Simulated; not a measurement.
# C2H6B2F4: inputs that go wrong

4 inputs were typed for C2H6B2F4. Each is run as it stands; the log then has to tell whether the result can be used.

Method: the settings change from run to run; program: unnamed code, Gaussian basis.

**1. The geometry**

The structure was relaxed beforehand with PBE0-D4 in a triple-zeta def2 set.

SMILES `C[B@-]1(F)[F+][B@-](C)(F)[F+]1`, 14 atoms, charge 0, spin multiplicity 1.

Atoms are counted from 1 here; the program's logs count them from 0.

Bond lengths: C1–B2 1.556 Å, C1–H9 1.091 Å, C1–H10 1.093 Å, C1–H11 1.093 Å, B2–F3 1.329 Å, B2–F4 1.556 Å, B2–F8 1.558 Å, F4–B5 1.558 Å, B5–C6 1.556 Å, B5–F7 1.329 Å, B5–F8 1.556 Å, C6–H12 1.093 Å, C6–H13 1.091 Å, C6–H14 1.093 Å. Angles: B2–C1–H9 112.4°, B2–C1–H10 110.2°, B2–C1–H11 110.2°, H9–C1–H10 108.3°, H9–C1–H11 108.3°, H10–C1–H11 107.3°, C1–B2–F3 122.5°, C1–B2–F4 113.1°, C1–B2–F8 113.0°, F3–B2–F4 107.9°, F3–B2–F8 107.8°, F4–B2–F8 86.6°, B2–F4–B5 93.4°, F4–B5–C6 113.1°, F4–B5–F7 107.8°, F4–B5–F8 86.6°, C6–B5–F7 122.5°, C6–B5–F8 113.1° and more.

Coordinates:

```
C     0.1223   -2.3535    0.2271
B     0.6715   -0.8994    0.1599
F     1.9641   -0.6163    0.2887
F     0.1261   -0.0957   -1.0558
B    -0.6713    0.8993   -0.1603
C    -0.1225    2.3536   -0.2271
F    -1.9637    0.6158   -0.2893
F    -0.1256    0.0958    1.0554
H    -0.9607   -2.3946    0.1014
H     0.5819   -2.9669   -0.5521
H     0.3739   -2.8080    1.1888
H    -0.5789    2.9654    0.5553
H     0.9610    2.3946   -0.1055
H    -0.3780    2.8101   -1.1867
```

**2. Input 1**

Contents of in.yaml:

```yaml
crystal:
  periodic: [false, false, false]
  atoms:
    - {symbol: C, position_ang: [0.128170, -2.346552, 0.260422]}
    - {symbol: B, position_ang: [0.641708, -0.873625, 0.101144]}
    - {symbol: F, position_ang: [1.953816, -0.636976, 0.279402]}
    - {symbol: F, position_ang: [0.113877, -0.077782, -1.101066]}
    - {symbol: B, position_ang: [-0.657965, 0.896949, -0.164842]}
    - {symbol: C, position_ang: [-0.131417, 2.360924, -0.238008]}
    - {symbol: F, position_ang: [-2.032921, 0.657334, -0.248139]}
    - {symbol: F, position_ang: [-0.159013, 0.048486, 1.031189]}
    - {symbol: H, position_ang: [-0.947099, -2.432709, 0.123896]}
    - {symbol: H, position_ang: [0.573820, -3.010441, -0.586594]}
    - {symbol: H, position_ang: [0.339427, -2.858278, 1.210301]}
    - {symbol: H, position_ang: [-0.543086, 2.953613, 0.577309]}
    - {symbol: H, position_ang: [0.961040, 2.343789, -0.137537]}
    - {symbol: H, position_ang: [-0.347011, 2.765548, -1.157985]}
basis:
  gaussian: {orbitals: aug-pcseg-2}
magnetization: {spin_polarized: true, initial_magnetization: 2}
hamiltonian: {xc: {name: PBE}}
accuracy: high
```

Command:

```console
> dft run in.yaml --threads 4 --pin off --events-out ev --progress --plain --max-ram 11315MiB
```

Output:

```text
Functional definition: PBE
  name "PBE"
  cite "Perdew, Burke & Ernzerhof, Phys. Rev. Lett. 77, 3865 (1996) doi:10.1103/PhysRevLett.77.3865"
  parent pbe
  parameter kappa = 0.804
  parameter beta = 0.06672455060314922
  exchange = pbe_x(kappa = kappa, mu = beta*pi^2/3)
  correlation = pbe_c(beta = beta)
Error: with its integrals the run needs 12.35 GiB of memory, and 11.04 GiB are given
refused for memory
```

Wall time 0.15 s (4 threads of Arm Neoverse V2, shared host).

**Diagnosis.** The run ended at the input check. The line that matters: «with its integrals the run needs 12.35 GiB of memory, and 11.04 GiB are given» The run needs more memory than it was given. It asks for 12.35 GiB, and 11.04 GiB are there. What to do: raise the memory limit. The input also asks for charge 0 and multiplicity 3, not those of the species named; set them back first. Its coordinates are also moved off the relaxed structure.

**3. Input 2**

Contents of in.yaml:

```yaml
crystal:
  periodic: [false, false, false]
  atoms:
    - {symbol: C, position_ang: [0.122312, -2.353502, 0.227135]}
    - {symbol: B, position_ang: [0.671529, -0.899382, 0.159879]}
    - {symbol: F, position_ang: [1.964059, -0.616308, 0.288736]}
    - {symbol: F, position_ang: [0.126080, -0.095737, -1.055823]}
    - {symbol: B, position_ang: [-0.671259, 0.899276, -0.160253]}
    - {symbol: C, position_ang: [-0.122490, 2.353587, -0.227072]}
    - {symbol: F, position_ang: [-1.963690, 0.615839, -0.289288]}
    - {symbol: F, position_ang: [-0.125609, 0.095802, 1.055413]}
    - {symbol: H, position_ang: [-0.960717, -2.394626, 0.101431]}
    - {symbol: H, position_ang: [0.581860, -2.966949, -0.552087]}
    - {symbol: H, position_ang: [0.373865, -2.808039, 1.188785]}
    - {symbol: H, position_ang: [-0.578943, 2.965352, 0.555328]}
    - {symbol: H, position_ang: [0.961013, 2.394599, -0.105464]}
    - {symbol: H, position_ang: [-0.378009, 2.810106, -1.186712]}
basis:
  gaussian: {orbitals: def2-TZVPPP, fitting: {mean_field: cc-pVTZ-jkfit}}
hamiltonian: {xc: {name: CAM-B3LYP}}
```

Launched as before.

Output:

```text
Error: <dir> can't be read: No such file or directory (os error 2)
```

It took 0.05 s on 4 threads of Arm Neoverse V2, shared host.

**Diagnosis.** The run ended at the input check. It says: «<dir> can't be read: No such file or directory (os error 2)» The program finds no basis under the name given. What to do: name a listed orbital basis.

**4. Input 3**

Contents of in.yaml:

```yaml
crystal:
  periodic: [false, false, false]
  atoms:
    - {symbol: C, position_ang: [0.099615, -2.432376, 0.267094]}
    - {symbol: B, position_ang: [0.675524, -0.901783, 0.169517]}
    - {symbol: F, position_ang: [1.965097, -0.618097, 0.245715]}
    - {symbol: F, position_ang: [0.114515, -0.078639, -1.033788]}
    - {symbol: B, position_ang: [-0.599520, 0.888624, -0.175452]}
    - {symbol: C, position_ang: [-0.139233, 2.362058, -0.224857]}
    - {symbol: F, position_ang: [-1.975164, 0.608710, -0.257752]}
    - {symbol: F, position_ang: [-0.114149, 0.061070, 1.041121]}
    - {symbol: H, position_ang: [-1.031200, -2.399195, 0.060523]}
    - {symbol: H, position_ang: [0.555065, -2.976104, -0.467947]}
    - {symbol: H, position_ang: [0.385001, -2.817589, 1.202541]}
    - {symbol: H, position_ang: [-0.598445, 2.946288, 0.576370]}
    - {symbol: H, position_ang: [0.934835, 2.392702, -0.145881]}
    - {symbol: H, position_ang: [-0.408831, 2.748344, -1.207386]}
basis:
  gaussian: {orbitals: x2c-TZVPPall}
magnetization: {spin_polarized: true, initial_magnetization: 10}
hamiltonian: {xc: {name: r2SCAN50}, dispersion: d4, pseudopotentials: {relativity: scalar}}
```

The command is unchanged.

Output, shortened:

```text
Functional definition: r2SCAN50
  name "r2SCAN50"
  cite "Bursch, Neugebauer, Ehlert & Grimme, J. Chem. Phys. 156, 134105 (2022) doi:10.1063/5.0086040"
  cite "Furness, Kaplan, Ning, Perdew & Sun, J. Phys. Chem. Lett. 11, 8208 (2020) doi:10.1021/acs.jpclett.0c02405"
  cite "Furness, Kaplan, Ning, Perdew & Sun, J. Phys. Chem. Lett. 11, 9248 (2020) doi:10.1021/acs.jpclett.0c03077"
  parent r2scan
[...]
1916 factors; their error is unknown
[...]
mean field -14351.45952640 eV, -527.4064098265 hartree, gradient 3.1e-5 eV, S^2 30.020399; 6 other end points of the search recorded, 0 dependent functions left out
reference -14351.45953745 eV, -527.4064102326 hartree; 37, 27 occupied and 295, 305 virtual orbitals, 1916 factors
Total energy: -14351.54884019 eV, -527.4096920479 hartree
Relativity: scalar
```

It took 68 s on 4 threads of Arm Neoverse V2, shared host; peak memory 2.2 GiB.

Diagnosis: The run converged, but a converged run isn't a right one. The spin is set far too high for this molecule. Its coordinates are also moved off the relaxed structure. It asks for 10 unpaired electrons; the ground state has 0. Its energy belongs to an excited spin state, not the ground state. Fix: set initial_magnetization back to that of the ground state.

**5. Input 4**

Contents of in.yaml:

```yaml
crystal:
  periodic: [false, false, false]
  atoms:
    - {symbol: C, position_ang: [0.073387, -1.647451, 0.158994]}
    - {symbol: B, position_ang: [0.470070, -0.629568, 0.111915]}
    - {symbol: F, position_ang: [1.374841, -0.369785, 0.173242]}
    - {symbol: F, position_ang: [0.088256, -0.067016, -0.739076]}
    - {symbol: B, position_ang: [-0.469881, 0.539566, -0.096152]}
    - {symbol: C, position_ang: [-0.085743, 1.647511, -0.136243]}
    - {symbol: F, position_ang: [-1.178214, 0.431087, -0.173573]}
    - {symbol: F, position_ang: [-0.087926, 0.067061, 0.738789]}
    - {symbol: H, position_ang: [-0.576430, -1.436776, 0.060859]}
    - {symbol: H, position_ang: [0.349116, -1.780169, -0.331252]}
    - {symbol: H, position_ang: [0.224319, -1.684823, 0.713271]}
    - {symbol: H, position_ang: [-0.405260, 2.075747, 0.333197]}
    - {symbol: H, position_ang: [0.576608, 1.676220, -0.063278]}
    - {symbol: H, position_ang: [-0.226805, 1.967075, -0.830698]}
basis:
  gaussian: {orbitals: ANO-RCC-VTZP}
hamiltonian: {xc: {name: PBE0-DH}}
output: {forces: true}
```

Launched as before.

Output, shortened:

```text
Functional definition: PBE0-DH
  name "PBE0-DH"
  cite "Brémond & Adamo, J. Chem. Phys. 135, 024106 (2011) doi:10.1063/1.3604569"
  cite "Perdew, Burke & Ernzerhof, Phys. Rev. Lett. 77, 3865 (1996) doi:10.1103/PhysRevLett.77.3865"
[...]
1870 factors; integrals over basis functions are off by at most 9.9e-4 eV
[...]
mean field -14247.42783155 eV, -523.5833155559 hartree, gradient 6.1e-6 eV, S^2 0.000000; 0 other end points of the search recorded, 0 dependent functions left out
8 core orbitals not correlated: weight in the atoms' cores, before any rotation towards them, 0.997 or more for the frozen orbitals, at most 0.001 for the correlated occupied ones
reference -14247.42787302 eV, -523.5833170799 hartree; 24, 24 occupied and 292, 292 virtual orbitals, 1870 factors
second order -49.74692645 eV of doubles, -0.00000000 eV of singles
[...]
Atom 4 at    -0.469881     0.539566    -0.096152 Å, force   199.393025    58.631434    17.538231 eV/Å
Atom 5 at    -0.085743     1.647511    -0.136243 Å, force   -17.321250    -3.084590   -11.889032 eV/Å
Atom 6 at    -1.178214     0.431087    -0.173573 Å, force  -274.769370   -34.752201   -30.606116 eV/Å
Atom 7 at    -0.087926     0.067061     0.738789 Å, force     2.881832    -1.601966    72.949795 eV/Å
Atom 8 at    -0.576430    -1.436776     0.060859 Å, force   -44.259831    10.019603    -6.240830 eV/Å
Atom 9 at     0.349116    -1.780169    -0.331252 Å, force    45.427829   -26.352881   -79.711965 eV/Å
Atom 10 at     0.224319    -1.684823     0.713271 Å, force    25.474969   -10.854537    92.814548 eV/Å
Atom 11 at    -0.405260     2.075747     0.333197 Å, force   -18.780527    24.763569    27.999455 eV/Å
Atom 12 at     0.576608     1.676220    -0.063278 Å, force    55.075110     3.218005     6.461736 eV/Å
Atom 13 at    -0.226805     1.967075    -0.830698 Å, force    -5.183325    10.834360   -24.154246 eV/Å
Dipole moment:    -0.125223     0.083419    -0.017336 e Å
```

Wall time 55 s (4 threads of Arm Neoverse V2, shared host); peak memory 1.9 GiB.

What is wrong: It ended without an error, which proves nothing about the input. The geometry is squeezed well below its size. The shortest distance is 0.58 Å (C1–H11), against 1.09 Å in the relaxed molecule. Its energy is no property of the relaxed molecule. Cure: use the relaxed coordinates.

**6. Summary**

```
input                  level      ended                                            cause    time
    1        PBE/aug-pcseg-2    refused      the run needs more memory than it was given  0.15 s
    2  CAM-B3LYP/def2-TZVPPP    refused  the program finds no basis under the name given  0.05 s
    3  r2SCAN50/x2c-TZVPPall  converged   the spin is set far too high for this molecule    68 s
    4   PBE0-DH/ANO-RCC-VTZP  converged     the geometry is squeezed well below its size    55 s
```

2 refused, 2 converged. A refusal costs next to no computing time. The dangerous case is the input that converges on a wrong geometry, charge, spin, basis or grid: often only a look at the input shows it.
